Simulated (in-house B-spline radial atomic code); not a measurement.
**Po⁴²⁺: excited configurations**

Aim: the energies of several excited configurations of Po⁴²⁺ above a reference configuration, each from its own self-consistent run.

Method: Dirac-Hartree-Fock, average of configuration, Fermi nucleus, basis-set limit. Code: in-house B-spline radial atomic code version 1.

## (1) What is computed

```
element       : polonium (Z = 84)
charge        : +42
electrons     : 42
configuration : [Kr] 4d6
Hamiltonian   : Dirac-Coulomb
nucleus       : Fermi, rms radius 5.563 fm
```

Outer shells as boxes (Hund's rule):

[Kr] 4d6
```
[Kr] core
4d [↑↓][↑ ][↑ ][↑ ][↑ ]
```

The boxes draw the filling by Hund's rule, which heavy ions in jj coupling don't follow; these runs average over all states of the configuration.

Settings, as recorded:

```ini
Z = 84
electrons = 42.0
configuration = [Kr] 4d6
hamiltonian = dirac
method = hf
spin_polarised = False
nucleus = fermi
rms_radius = 5.5628
mass_number = 209
atomic_mass = 208.982430361
speed_of_light = 137.035999084
```

The reference is known from an earlier run: -21111.182839 hartree in all. Up to eight levels, counted from the top:

| orbital | occupation | energy (eV) | <r> (bohr) |
| --- | --- | --- | --- |
| 3p3/2 | 4 | -5215.75 | 0.1729 |
| 3d3/2 | 4 | -4724.76 | 0.1501 |
| 3d5/2 | 6 | -4605.07 | 0.1549 |
| 4s1/2 | 2 | -2683.45 | 0.3425 |
| 4p1/2 | 2 | -2542.42 | 0.3393 |
| 4p3/2 | 4 | -2366.61 | 0.3634 |
| 4d3/2 | 2.4 | -2153.29 | 0.3525 |
| 4d5/2 | 3.6 | -2117.27 | 0.3595 |

## (2) [Ar] 3d9 4s2 4p6 4d6 4f1

The settings differ from step 1 so:

```diff
@@ -2,3 +2,3 @@
 electrons = 42.0
-configuration = [Kr] 4d6
+configuration = [Ar] 3d9 4s2 4p6 4d6 4f1
 hamiltonian = dirac
```

From the run's result record (rounded, not every field):

```text
{
  "status": "converged",
  "scf [iteration, energy, orbital gradient]": [
    [1, -20881.4782203, 9.57],
    [2, -21005.5999305, 1.36],
    [3, -21009.0024863, 0.556],
    [4, -21009.5828995, 0.228],
    [5, -21009.6983624, 0.0405],
    [6, -21009.7020261, 0.000416],
    [7, -21009.7020265, 1.29e-05],
    [8, -21009.7020265, 1.82e-07]
  ],
  "energy [hartree]": {"total": -21009.7020265, "kinetic": 24852.1891302, "nuclear": -50251.8602408, "coulomb": 4700.01048603, "exact_exchange": -310.041401931},
  "breit [hartree]": {"gaunt": 29.4699, "retardation": -3.089216, "frequency_dependence": -0.6411676},
  "qed [hartree]": {"self_energy": 23.15378, "uehling": -5.069916, "wichmann_kroll": 0.2410753},
  "total_with_corrections [hartree]": -20965.6035476,
  "orbitals [hartree, bohr; first row names the columns]": [
    ["name", "occ", "eps", "<r>"],
    ["1s1/2", 2.0, -3518.5392, 0.015539],
    ["2s1/2", 2.0, -701.02909, 0.064596],
    ["2p1/2", 2.0, -675.67467, 0.052943],
    ["2p3/2", 4.0, -585.19731, 0.062042],
    ["3s1/2", 2.0, -225.6203, 0.16587],
    ["3p1/2", 2.0, -214.39378, 0.15656],
    ["3p3/2", 4.0, -193.22212, 0.1722],
    ["3d3/2", 3.6, -175.67972, 0.14917],
    ["3d5/2", 5.4, -171.2276, 0.15388],
    ["4s1/2", 2.0, -99.137973, 0.34104],
    ["4p1/2", 2.0, -93.983662, 0.33758],
    ["4p3/2", 4.0, -87.449552, 0.36163],
    ["4d3/2", 2.4, -79.674038, 0.35048],
    ["4d5/2", 3.6, -78.330119, 0.35745],
    ["4f5/2", 0.42857, -69.436488, 0.32615],
    ["4f7/2", 0.57143, -69.05345, 0.3291]
  ],
  "sum_r [bohr^k]": {"-1": 598.3075, "1": 8.475468, "2": 2.63328},
  "energy_minus_base [hartree]": 101.480812,
  "energy_minus_base_with_corrections [hartree]": 101.303415
}
```

Run time: 0.78 s. Hardware: 1 thread, shared host.

energy_minus_base is the energy less that of the reference run.

## (3) Configuration [Ar] 3d10 4s2 4p5 4d6 5g1

The settings differ from step 2 so:

```diff
@@ -2,3 +2,3 @@
 electrons = 42.0
-configuration = [Ar] 3d9 4s2 4p6 4d6 4f1
+configuration = [Ar] 3d10 4s2 4p5 4d6 5g1
 hamiltonian = dirac
```

Main fields:

```text
{
  "status": "converged",
  "scf [iteration, energy, orbital gradient]": [
    [1, -20935.1827604, 11.1],
    [2, -21056.3537333, 1.51],
    [3, -21059.6646036, 0.621],
    [4, -21060.228678, 0.255],
    [5, -21060.3402309, 0.0454],
    [6, -21060.3438834, 0.000615],
    [7, -21060.3438839, 9.35e-06],
    [8, -21060.3438839, 1.62e-07]
  ],
  "energy [hartree]": {"total": -21060.3438839, "kinetic": 24894.1390135, "nuclear": -50371.9726798, "coulomb": 4730.90567965, "exact_exchange": -313.415897239},
  "breit [hartree]": {"gaunt": 29.54265, "retardation": -3.09166, "frequency_dependence": -0.636316},
  "qed [hartree]": {"self_energy": 23.13456, "uehling": -5.067366, "wichmann_kroll": 0.24094},
  "total_with_corrections [hartree]": -21016.1870007,
  "orbitals [hartree, bohr; first row names the columns]": [
    ["name", "occ", "eps", "<r>"],
    ["1s1/2", 2.0, -3516.9579, 0.015539],
    ["2s1/2", 2.0, -699.36347, 0.064619],
    ["2p1/2", 2.0, -673.98098, 0.052966],
    ["2p3/2", 4.0, -583.53798, 0.062082],
    ["3s1/2", 2.0, -225.04713, 0.16627],
    ["3p1/2", 2.0, -213.76057, 0.15716],
    ["3p3/2", 4.0, -192.72376, 0.1729],
    ["3d3/2", 4.0, -174.76882, 0.14994],
    ["3d5/2", 6.0, -170.35796, 0.15469],
    ["4s1/2", 2.0, -99.061653, 0.34156],
    ["4p1/2", 1.6667, -94.060763, 0.338],
    ["4p3/2", 3.3333, -87.560488, 0.3619],
    ["4d3/2", 2.4, -79.69414, 0.35106],
    ["4d5/2", 3.6, -78.36005, 0.35793],
    ["5g7/2", 0.44444, -38.267493, 0.59678],
    ["5g9/2", 0.55556, -38.222109, 0.59823]
  ],
  "sum_r [bohr^k]": {"-1": 599.7374, "1": 8.562396, "2": 2.799965},
  "energy_minus_base [hartree]": 50.8389548,
  "energy_minus_base_with_corrections [hartree]": 50.719962
}
```

Run time: 0.97 s. Hardware: 1 thread, shared host.

## (4) Run with [Kr] 4d5 7g1

The settings differ from step 3 so:

```diff
@@ -2,3 +2,3 @@
 electrons = 42.0
-configuration = [Ar] 3d10 4s2 4p5 4d6 5g1
+configuration = [Kr] 4d5 7g1
 hamiltonian = dirac
```

Main fields:

```text
{
  "status": "converged",
  "scf [iteration, energy, orbital gradient]": [
    [1, -20926.2225338, 9.55],
    [2, -21048.5526321, 1.51],
    [3, -21051.6775861, 0.621],
    [4, -21052.2189032, 0.256],
    [5, -21052.3282786, 0.0448],
    [6, -21052.3316095, 0.000419],
    [7, -21052.3316098, 1.15e-05],
    [8, -21052.3316098, 1.43e-07]
  ],
  "energy [hartree]": {"total": -21052.3316098, "kinetic": 24894.3235405, "nuclear": -50328.0163809, "coulomb": 4696.32873166, "exact_exchange": -314.967501079},
  "breit [hartree]": {"gaunt": 29.61677, "retardation": -3.101768, "frequency_dependence": -0.6413081},
  "qed [hartree]": {"self_energy": 23.14774, "uehling": -5.068431, "wichmann_kroll": 0.2410048},
  "total_with_corrections [hartree]": -21008.1035607,
  "orbitals [hartree, bohr; first row names the columns]": [
    ["name", "occ", "eps", "<r>"],
    ["1s1/2", 2.0, -3517.5874, 0.015539],
    ["2s1/2", 2.0, -700.23959, 0.064623],
    ["2p1/2", 2.0, -674.83331, 0.052967],
    ["2p3/2", 4.0, -584.41461, 0.062081],
    ["3s1/2", 2.0, -225.96593, 0.16625],
    ["3p1/2", 2.0, -214.69561, 0.15699],
    ["3p3/2", 4.0, -193.65392, 0.17267],
    ["3d3/2", 4.0, -175.66538, 0.14994],
    ["3d5/2", 6.0, -171.2538, 0.15468],
    ["4s1/2", 2.0, -100.07757, 0.34127],
    ["4p1/2", 2.0, -94.875257, 0.33789],
    ["4p3/2", 4.0, -88.352152, 0.36177],
    ["4d3/2", 2.0, -80.626866, 0.35051],
    ["4d5/2", 3.0, -79.287222, 0.35737],
    ["7g7/2", 0.44444, -19.449984, 1.4192],
    ["7g9/2", 0.55556, -19.429327, 1.4212]
  ],
  "sum_r [bohr^k]": {"-1": 599.2141, "1": 9.378424, "2": 4.689246},
  "energy_minus_base [hartree]": 58.8512289,
  "energy_minus_base_with_corrections [hartree]": 58.803402
}
```

Wall time 0.78 s (1 thread, shared host).

## (5) [Ar] 3d9 4s2 4p6 4d6 5s1

The settings differ from step 4 so:

```diff
@@ -2,3 +2,3 @@
 electrons = 42.0
-configuration = [Kr] 4d5 7g1
+configuration = [Ar] 3d9 4s2 4p6 4d6 5s1
 hamiltonian = dirac
```

Main fields:

```text
{
  "status": "converged",
  "scf [iteration, energy, orbital gradient]": [
    [1, -20869.094307, 9.57],
    [2, -20991.5530081, 1.33],
    [3, -20994.6246083, 0.551],
    [4, -20995.1569928, 0.228],
    [5, -20995.2653209, 0.039],
    [6, -20995.2684858, 0.000397],
    [7, -20995.2684861, 1.05e-05],
    [8, -20995.2684861, 1.72e-07]
  ],
  "energy [hartree]": {"total": -20995.2684861, "kinetic": 24848.1583323, "nuclear": -50193.5112513, "coulomb": 4659.15467731, "exact_exchange": -309.070244474},
  "breit [hartree]": {"gaunt": 29.50607, "retardation": -3.092066, "frequency_dependence": -0.6409543},
  "qed [hartree]": {"self_energy": 23.19894, "uehling": -5.079367, "wichmann_kroll": 0.2415062},
  "total_with_corrections [hartree]": -20951.1002762,
  "orbitals [hartree, bohr; first row names the columns]": [
    ["name", "occ", "eps", "<r>"],
    ["1s1/2", 2.0, -3519.4408, 0.015539],
    ["2s1/2", 2.0, -702.12815, 0.0646],
    ["2p1/2", 2.0, -676.72076, 0.052949],
    ["2p3/2", 4.0, -586.27124, 0.06205],
    ["3s1/2", 2.0, -226.79663, 0.16578],
    ["3p1/2", 2.0, -215.54419, 0.1565],
    ["3p3/2", 4.0, -194.35567, 0.17209],
    ["3d3/2", 3.6, -176.81389, 0.14908],
    ["3d5/2", 5.4, -172.36063, 0.15377],
    ["4s1/2", 2.0, -99.945132, 0.33984],
    ["4p1/2", 2.0, -94.750978, 0.33638],
    ["4p3/2", 4.0, -88.157233, 0.36031],
    ["4d3/2", 2.4, -80.379895, 0.34885],
    ["4d5/2", 3.6, -79.021241, 0.35577],
    ["5s1/2", 1.0, -54.728645, 0.5962]
  ],
  "sum_r [bohr^k]": {"-1": 597.613, "1": 8.722258, "2": 2.891819},
  "energy_minus_base [hartree]": 115.914353,
  "energy_minus_base_with_corrections [hartree]": 115.806686
}
```

Wall time 0.57 s (1 thread, shared host).

## (6) Run with [Ar] 3d10 4s2 4p5 4d6 4f1

The settings differ from step 5 so:

```diff
@@ -2,3 +2,3 @@
 electrons = 42.0
-configuration = [Ar] 3d9 4s2 4p6 4d6 5s1
+configuration = [Ar] 3d10 4s2 4p5 4d6 4f1
 hamiltonian = dirac
```

Main fields:

```text
{
  "status": "converged",
  "scf [iteration, energy, orbital gradient]": [
    [1, -20964.5764049, 11.0],
    [2, -21086.1989612, 1.54],
    [3, -21089.8986878, 0.624],
    [4, -21090.5172437, 0.253],
    [5, -21090.6361293, 0.0475],
    [6, -21090.6404343, 0.000681],
    [7, -21090.640435, 1.07e-05],
    [8, -21090.640435, 1.22e-07]
  ],
  "energy [hartree]": {"total": -21090.640435, "kinetic": 24923.320467, "nuclear": -50475.6600843, "coulomb": 4776.53037717, "exact_exchange": -314.831194872},
  "breit [hartree]": {"gaunt": 29.55757, "retardation": -3.095855, "frequency_dependence": -0.6358855},
  "qed [hartree]": {"self_energy": 23.13058, "uehling": -5.066743, "wichmann_kroll": 0.2409105},
  "total_with_corrections [hartree]": -21046.4758809,
  "orbitals [hartree, bohr; first row names the columns]": [
    ["name", "occ", "eps", "<r>"],
    ["1s1/2", 2.0, -3515.7034, 0.015539],
    ["2s1/2", 2.0, -698.05623, 0.064618],
    ["2p1/2", 2.0, -672.68466, 0.052964],
    ["2p3/2", 4.0, -582.23309, 0.06208],
    ["3s1/2", 2.0, -223.80623, 0.16638],
    ["3p1/2", 2.0, -212.51219, 0.15727],
    ["3p3/2", 4.0, -191.50852, 0.17307],
    ["3d3/2", 4.0, -173.52375, 0.1501],
    ["3d5/2", 6.0, -169.11943, 0.15487],
    ["4s1/2", 2.0, -98.322829, 0.34275],
    ["4p1/2", 1.6667, -93.319104, 0.33931],
    ["4p3/2", 3.3333, -86.882266, 0.36341],
    ["4d3/2", 2.4, -79.000634, 0.35285],
    ["4d5/2", 3.6, -77.682705, 0.35978],
    ["4f5/2", 0.42857, -68.800691, 0.3295],
    ["4f7/2", 0.57143, -68.438262, 0.3324]
  ],
  "sum_r [bohr^k]": {"-1": 600.9718, "1": 8.319328, "2": 2.548679},
  "energy_minus_base [hartree]": 20.5424038,
  "energy_minus_base_with_corrections [hartree]": 20.4310818
}
```

It took 0.69 s on 1 thread, shared host.

## (7) Energies above the reference

| net move | configuration | energy above the reference (eV) | with Breit, QED, recoil (eV) | largest <r> (bohr) |
| --- | --- | --- | --- | --- |
| 4p → 4f | [Ar] 3d10 4s2 4p5 4d6 4f1 | 558.99 | 555.96 | 0.363 |
| 4p → 5g | [Ar] 3d10 4s2 4p5 4d6 5g1 | 1383.40 | 1380.16 | 0.598 |
| 4d → 7g | [Kr] 4d5 7g1 | 1601.42 | 1600.12 | 1.42 |
| 3d → 4f | [Ar] 3d9 4s2 4p6 4d6 4f1 | 2761.43 | 2756.61 | 0.362 |
| 3d → 5s | [Ar] 3d9 4s2 4p6 4d6 5s1 | 3154.19 | 3151.26 | 0.596 |

Quantum defects of the promoted electron, δ = n − ζ/√(−2ε) with ζ = 43 and ε its orbital energy in hartree:

| promotion | δ |
| --- | --- |
| 4p → 5g | 0.083 |
| 4d → 7g | 0.104 |
| 3d → 5s | 0.890 |

What this shows: At the bottom stands 4p → 4f (558.99 eV), at the top 3d → 5s (3154.19 eV). 2 of them lie more than 2 % above the ionisation threshold that Koopmans' theorem gives (2117.27 eV), where such states can decay by emitting an electron. Of those tabulated, the defect is largest for 5s (0.89) and least for 5g (0.08). Two partly filled shells share a symmetry and can mix in the average, which may lower the energy, for: 3d → 4f; 3d → 5s. These are averages over configurations, without correlation, not spectroscopic levels.
